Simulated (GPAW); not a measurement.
Al3Pd:

```xyz
4
Lattice="3.9469 0.0000 0.0000 0.0000 3.9469 0.0000 0.0000 0.0000 3.9469" Properties=species:S:1:pos:R:3 pbc="T T T"
Pd    0.0000    0.0000    0.0000
Al    1.9735    1.9735    0.0000
Al    1.9735    0.0000    1.9735
Al    0.0000    1.9735    1.9735
```

The cell comes from a database or a generator and needn't be the stable form of this composition.

```yaml
Program: GPAW 26.7.0
Task: relaxation of cell and atoms
Functional: PBEsol
Dispersion: D3(BJ)
Potentials_or_basis: PAW data sets generated in the run's folder for this functional
Cutoff: 600 eV
Basis: pw
k_mesh: 7 × 7 × 7
Occupations: fermi-dirac, width 0.05 eV
Spin: no spin polarisation
```

At the start: pressure -5.7 GPa; volume 15.37 Å³/atom.

Where does the relaxation end?

Over 4 steps the energy falls by 13.9 meV/atom and the volume is 14.63 Å³/atom (-4.8 %); space group Pm-3m (No. 221, to 0.05 Å).

Step by step:
| step | energy change (eV) | largest force (eV/Å) | pressure (GPa) | volume (Å³) |
| --- | --- | --- | --- | --- |
| 1 | 0.0000 | 0.0000 | -5.70 | 61.49 |
| 2 | -0.0121 | 0.0000 | -5.09 | 61.13 |
| 3 | -0.0553 | 0.0000 | 0.38 | 58.35 |
| 4 | -0.0555 | 0.0000 | -0.02 | 58.53 |

Final structure:
```
Pd Al
1.0
     3.88253    0.00000    0.00000
     0.00000    3.88253    0.00000
     0.00000    0.00000    3.88253
Pd Al
1 3
Direct
  0.00000 0.00000 0.00000
  0.50000 0.50000 0.00000
  0.50000 0.00000 0.50000
  0.00000 0.50000 0.50000
```

Caveat: the real-space grid changes only in steps as the cell moves; pairwise dispersion overbinds metals, which lowers pressure and volume.

Cost: the PBEsol+D3(BJ) cell relaxation behind this (4 atoms in its input) took 86 s on one thread of Intel Xeon Platinum 8259CL (Skylake/Cascade Lake). The host was shared with other jobs.
